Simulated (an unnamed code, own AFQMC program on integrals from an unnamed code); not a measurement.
**SiGeS (triplet): quantum Monte Carlo beside coupled cluster at angle Ge1–Si2–S3 = 101.4°, cc-pVDZ**

How near does AFQMC come to the top of the ladder for SiGeS (triplet)?

Program: unnamed code, Gaussian basis, and an in-house AFQMC program on its integrals; all values are calculated. Level of theory: cc-pVDZ, frozen cores. These are calculated values, not measurements.

Plan: PBE (unrestricted); r2SCAN (unrestricted); PBE0 (unrestricted); B3LYP (unrestricted); wB97M-V (unrestricted); B2PLYP (unrestricted); CCSD(T) on UHF; CCSDT(Q) on UHF; Phaseless AFQMC, CISD trial on UHF.

## Step 1: The system

The geometry derives from a PBE0/def2-TZVP stationary point (not a proven minimum). One angle is set to the value named; bond lengths are kept. No spin-orbit coupling is included. The filled d shell of Ge may be among the frozen orbitals whatever the setting's name suggests.

3 atoms, charge 0, spin multiplicity 3.

Atoms are counted from 1 here; the program's logs count them from 0.

Bond lengths: Ge1–Si2 2.313 Å, Si2–S3 1.935 Å. Angles: Ge1–Si2–S3 101.4°.

## Step 2: PBE (unrestricted)

The input, in.yaml:

```yaml
crystal:
  periodic: [false, false, false]
  atoms:
    - {symbol: Ge, position_ang: [0.367637, 0.000000, 1.172311]}
    - {symbol: Si, position_ang: [-1.097310, 0.000000, -0.617504]}
    - {symbol: S, position_ang: [0.128282, 0.000000, -2.114885]}
basis:
  gaussian: {orbitals: cc-pVDZ}
magnetization: {spin_polarized: true, initial_magnetization: 2}
hamiltonian: {xc: {name: PBE}}
output: {orbitals: {seedname: orbitals}}
```

Launch:

```console
> dft run in.yaml --threads 1 --pin off --events-out ev --progress --plain --max-ram 1382MiB
```

Output:

```text
Functional definition: PBE
  name "PBE"
  cite "Perdew, Burke & Ernzerhof, Phys. Rev. Lett. 77, 3865 (1996) doi:10.1103/PhysRevLett.77.3865"
  parent pbe
  parameter kappa = 0.804
  parameter beta = 0.06672455060314922
  exchange = pbe_x(kappa = kappa, mu = beta*pi^2/3)
  correlation = pbe_c(beta = beta)
706 factors; integrals over basis functions are off by at most 9.7e-4 eV
mean field evaluation 1: about -75209.3148 eV, gradient 1.8e1 eV
mean field evaluation 2: about -75140.5796 eV, gradient 7.8e1 eV
mean field evaluation 4: about -75210.7958 eV, gradient 1.3e1 eV
mean field evaluation 8: about -75212.0371 eV, gradient 2.5e-1 eV
mean field evaluation 16: about -75212.0335 eV, gradient 1.2e-4 eV
mean field evaluation 32: about -75212.0061 eV, gradient 7.7e-1 eV
mean field evaluation 64: about -75211.9146 eV, gradient 1.4e0 eV
mean field -75212.03348703 eV, -2763.9912501009 hartree, gradient 1.3e-5 eV, S^2 2.004212; 9 other end points of the search recorded, 0 dependent functions left out
reference -75212.03351637 eV, -2763.9912511792 hartree; 32, 30 occupied and 31, 33 virtual orbitals, 706 factors
Total energy: -75212.03351637 eV, -2763.9912511792 hartree
```

Wall time 3.5 s (1 thread of AMD EPYC 9R45 (Zen 5), shared host).

From the report: ⟨S²⟩ of the determinant 2.004 (pure triplet: 2.00).

## Step 3: r2SCAN (unrestricted)

Changes to in.yaml since step 2:

```diff
@@ -9,3 +9,2 @@
 magnetization: {spin_polarized: true, initial_magnetization: 2}
-hamiltonian: {xc: {name: PBE}}
-output: {orbitals: {seedname: orbitals}}
+hamiltonian: {xc: {name: r2SCAN}}
```

Launched as before.

Output:

```text
Functional definition: r2SCAN
  name "r2SCAN"
  cite "Furness, Kaplan, Ning, Perdew & Sun, J. Phys. Chem. Lett. 11, 8208 (2020) doi:10.1021/acs.jpclett.0c02405"
  cite "Furness, Kaplan, Ning, Perdew & Sun, J. Phys. Chem. Lett. 11, 9248 (2020) doi:10.1021/acs.jpclett.0c03077"
  parent r2scan
  parameter k0 = 0.174
  parameter k1 = 0.065
  parameter a1 = 4.9479
  exchange = r2scan_x(k0 = k0, k1 = k1, a1 = a1)
  correlation = r2scan_c
706 factors; integrals over basis functions are off by at most 9.7e-4 eV
mean field evaluation 1: about -75225.0815 eV, gradient 1.6e1 eV
mean field evaluation 2: about -75171.8300 eV, gradient 7.3e1 eV
mean field evaluation 4: about -75226.9248 eV, gradient 6.6e0 eV
mean field evaluation 8: about -75227.2748 eV, gradient 2.3e-1 eV
mean field evaluation 16: about -75227.2755 eV, gradient 1.6e-3 eV
mean field evaluation 32: about -75226.8604 eV, gradient 1.8e0 eV
mean field evaluation 64: about -75227.2541 eV, gradient 5.7e-1 eV
mean field -75227.27554967 eV, -2764.5513855717 hartree, gradient 1.9e-5 eV, S^2 2.013592; 9 other end points of the search recorded, 0 dependent functions left out
reference -75227.27555898 eV, -2764.5513859136 hartree; 32, 30 occupied and 31, 33 virtual orbitals, 706 factors
Total energy: -75227.27555898 eV, -2764.5513859136 hartree
```

Wall time 8.5 s (1 thread of AMD EPYC 9R45 (Zen 5), shared host).

From the report: ⟨S²⟩ of the determinant 2.014 (pure triplet: 2.00).

## Step 4: PBE0 (unrestricted)

Changes to in.yaml since step 3:

```diff
@@ -9,2 +9,3 @@
 magnetization: {spin_polarized: true, initial_magnetization: 2}
-hamiltonian: {xc: {name: r2SCAN}}
+hamiltonian: {xc: {name: PBE0}}
+output: {orbitals: {seedname: orbitals}}
```

Launched as before.

Output:

```text
Functional definition: PBE0
  name "PBE0"
  cite "Adamo & Barone, J. Chem. Phys. 110, 6158 (1999) doi:10.1063/1.478522"
  cite "Perdew, Burke & Ernzerhof, Phys. Rev. Lett. 77, 3865 (1996) doi:10.1103/PhysRevLett.77.3865"
  parent pbe
  parameter a = 0.25
  parameter kappa = 0.804
  parameter beta = 0.06672455060314922
  exchange = (1 - a)*pbe_x(kappa = kappa, mu = beta*pi^2/3) + a*exact_x
  correlation = pbe_c(beta = beta)
706 factors; integrals over basis functions are off by at most 9.7e-4 eV
mean field evaluation 1: about -75212.5826 eV, gradient 1.6e1 eV
mean field evaluation 2: about -75180.7653 eV, gradient 6.1e1 eV
mean field evaluation 4: about -75214.7037 eV, gradient 3.2e0 eV
mean field evaluation 8: about -75214.8513 eV, gradient 1.4e-1 eV
mean field evaluation 16: about -75214.8520 eV, gradient 3.8e-3 eV
mean field evaluation 32: about -75214.7166 eV, gradient 7.4e-1 eV
mean field -75214.85196506 eV, -2764.0948272582 hartree, gradient 1.8e-5 eV, S^2 2.012425; 3 other end points of the search recorded, 0 dependent functions left out
reference -75214.85198698 eV, -2764.0948280637 hartree; 32, 30 occupied and 31, 33 virtual orbitals, 706 factors
Total energy: -75214.85198698 eV, -2764.0948280637 hartree
```

Run time: 2.5 s. Hardware: 1 thread of AMD EPYC 9R45 (Zen 5), shared host.

From the report: ⟨S²⟩ of the determinant 2.012 (pure triplet: 2.00).

## Step 5: B3LYP (unrestricted)

Changes to in.yaml since step 4:

```diff
@@ -9,3 +9,2 @@
 magnetization: {spin_polarized: true, initial_magnetization: 2}
-hamiltonian: {xc: {name: PBE0}}
-output: {orbitals: {seedname: orbitals}}
+hamiltonian: {xc: {name: B3LYP}}
```

The command is unchanged.

Output:

```text
Functional definition: B3LYP
  name "B3LYP"
  cite "Stephens, Devlin, Chabalowski & Frisch, J. Phys. Chem. 98, 11623 (1994) doi:10.1021/j100096a001"
  cite "Becke, Phys. Rev. A 38, 3098 (1988) doi:10.1103/PhysRevA.38.3098"
  cite "Lee, Yang & Parr, Phys. Rev. B 37, 785 (1988) doi:10.1103/PhysRevB.37.785"
  cite "Vosko, Wilk & Nusair, Can. J. Phys. 58, 1200 (1980) doi:10.1139/p80-159"
  parameter a0 = 0.2
  parameter ax = 0.72
  parameter ac = 0.81
  exchange = (1 - a0 - ax)*slater_x + ax*b88_x + a0*exact_x
  correlation = (1 - ac)*vwn_rpa_c + ac*lyp_c
706 factors; integrals over basis functions are off by at most 9.7e-4 eV
mean field evaluation 1: about -75228.6816 eV, gradient 1.7e1 eV
mean field evaluation 2: about -75184.7657 eV, gradient 6.9e1 eV
mean field evaluation 4: about -75230.9905 eV, gradient 3.7e0 eV
mean field evaluation 8: about -75231.1564 eV, gradient 2.7e-1 eV
mean field evaluation 16: about -75231.1573 eV, gradient 1.4e-3 eV
mean field evaluation 32: about -75230.7252 eV, gradient 1.6e0 eV
mean field -75231.15734134 eV, -2764.6940387841 hartree, gradient 2.8e-5 eV, S^2 2.009792; 4 other end points of the search recorded, 0 dependent functions left out
reference -75231.15754579 eV, -2764.6940462977 hartree; 32, 30 occupied and 31, 33 virtual orbitals, 706 factors
Total energy: -75231.15754579 eV, -2764.6940462977 hartree
```

Run time: 3.5 s. Hardware: 1 thread of AMD EPYC 9R45 (Zen 5), shared host.

From the report: ⟨S²⟩ of the determinant 2.010 (pure triplet: 2.00).

## Step 6: wB97M-V (unrestricted)

Changes to in.yaml since step 5:

```diff
@@ -9,2 +9,3 @@
 magnetization: {spin_polarized: true, initial_magnetization: 2}
-hamiltonian: {xc: {name: B3LYP}}
+hamiltonian: {xc: {name: wB97M-V}}
+output: {orbitals: {seedname: orbitals}}
```

The command is unchanged.

Output:

```text
Functional definition: wB97M-V
  name "wB97M-V"
  cite "Mardirossian & Head-Gordon, J. Chem. Phys. 144, 214110 (2016) doi:10.1063/1.4952647"
  cite "Becke, J. Chem. Phys. 107, 8554 (1997) doi:10.1063/1.475007"
  cite "Vydrov & Van Voorhis, J. Chem. Phys. 133, 244103 (2010) doi:10.1063/1.3521275"
  # Of w^i u^j: cxij and so on, Table III.
  parameter omega = 0.3/bohr
  parameter cx = 0.15
  parameter cx01 = 1.007
  parameter cx10 = 0.259
  parameter css00 = 0.443
  parameter css04 = -1.437
  parameter css10 = -4.535
  parameter css20 = -3.390
  parameter css43 = 4.278
  parameter cos00 = 1.000
  parameter cos10 = 1.358
  parameter cos20 = 2.924
  parameter cos21 = -8.812
  parameter cos60 = -1.390
  parameter cos61 = 9.142
  parameter b = 6.0
  parameter c = 0.01
  gx(w, u) = 1 - cx + cx01*u + cx10*w
  gss(w, u) = css00 + css04*u^4 + css10*w + css20*w^2 + css43*w^4*u^3
  gos(w, u) = cos00 + cos10*w + (cos20 + cos21*u)*w^2 + (cos60 + cos61*u)*w^6
  exchange = spin_sum(e_x_unif_sr(omega)*gx(b97_w, b97_u_x)) + cx*exact_x_sr(omega) + exact_x_lr(omega)
  correlation = spin_sum(e_c_pw_mod_same_spin*gss(b97_w, b97_u_same))
      + integral(e_c_pw_mod_opposite_spin*gos(b97_w_opposite, b97_u_opposite)) + vv10(b, c)
706 factors; integrals over basis functions are off by at most 9.7e-4 eV
193 factors; integrals over basis functions are off by at most 6.8e-6 eV
mean field evaluation 1: about -75222.7805 eV, gradient 1.5e1 eV
mean field evaluation 2: about -75222.1064 eV, gradient 1.9e1 eV
mean field evaluation 4: about -75224.8219 eV, gradient 7.8e-1 eV
mean field evaluation 8: about -75224.8907 eV, gradient 1.2e-1 eV
mean field evaluation 16: about -75224.8941 eV, gradient 9.8e-3 eV
mean field evaluation 32: about -75224.8941 eV, gradient 1.6e-5 eV
mean field -75224.89406893 eV, -2764.4638677687 hartree, gradient 1.6e-5 eV, S^2 2.011788; 3 other end points of the search recorded, 0 dependent functions left out
reference -75224.89410037 eV, -2764.4638689241 hartree; 32, 30 occupied and 31, 33 virtual orbitals, 706 factors
Total energy: -75224.89410037 eV, -2764.4638689241 hartree
```

It took 11 s on 1 thread of AMD EPYC 9R45 (Zen 5), shared host; peak memory 0.34 GiB.

From the report: ⟨S²⟩ of the determinant 2.012 (pure triplet: 2.00).

## Step 7: B2PLYP (unrestricted)

Changes to in.yaml since step 6:

```diff
@@ -9,3 +9,3 @@
 magnetization: {spin_polarized: true, initial_magnetization: 2}
-hamiltonian: {xc: {name: wB97M-V}}
-output: {orbitals: {seedname: orbitals}}
+hamiltonian: {xc: {name: B2PLYP}}
+correlation: {electrons: outside_noble_gas}
```

Same command.

Output:

```text
Functional definition: B2PLYP
  name "B2PLYP"
  cite "Grimme, J. Chem. Phys. 124, 034108 (2006) doi:10.1063/1.2148954"
  cite "Becke, Phys. Rev. A 38, 3098 (1988) doi:10.1103/PhysRevA.38.3098"
  cite "Lee, Yang & Parr, Phys. Rev. B 37, 785 (1988) doi:10.1103/PhysRevB.37.785"
  parameter a = 0.53
  parameter c = 0.27
  exchange = (1 - a)*b88_x + a*exact_x
  correlation = (1 - c)*lyp_c + c*(mp2_os + mp2_ss)
706 factors; integrals over basis functions are off by at most 9.7e-4 eV
mean field evaluation 1: about -75205.8020 eV, gradient 1.4e1 eV
mean field evaluation 2: about -75205.9473 eV, gradient 1.4e1 eV
mean field evaluation 4: about -75207.9033 eV, gradient 1.8e0 eV
mean field evaluation 8: about -75207.9980 eV, gradient 2.1e-1 eV
mean field evaluation 16: about -75208.0011 eV, gradient 9.1e-3 eV
mean field evaluation 32: about -75208.0011 eV, gradient 6.8e-6 eV
mean field -75208.00113256 eV, -2763.8430638074 hartree, gradient 6.6e-6 eV, S^2 2.025943; 4 other end points of the search recorded, 0 dependent functions left out
24 core orbitals not correlated: weight in the atoms' cores, before any rotation towards them, 1.000 or more for the frozen orbitals, at most 0.000 for the correlated occupied ones
reference -75208.00126149 eV, -2763.8430685456 hartree; 8, 6 occupied and 31, 33 virtual orbitals, 706 factors
second order -9.15207340 eV of doubles, -0.00000000 eV of singles
Total energy: -75210.47232131 eV, -2763.9338783189 hartree
```

Run time: 3.5 s. Hardware: 1 thread of AMD EPYC 9R45 (Zen 5), shared host.

From the report: ⟨S²⟩ of the determinant 2.026 (pure triplet: 2.00).

(Part 1 of 2 ends here.)
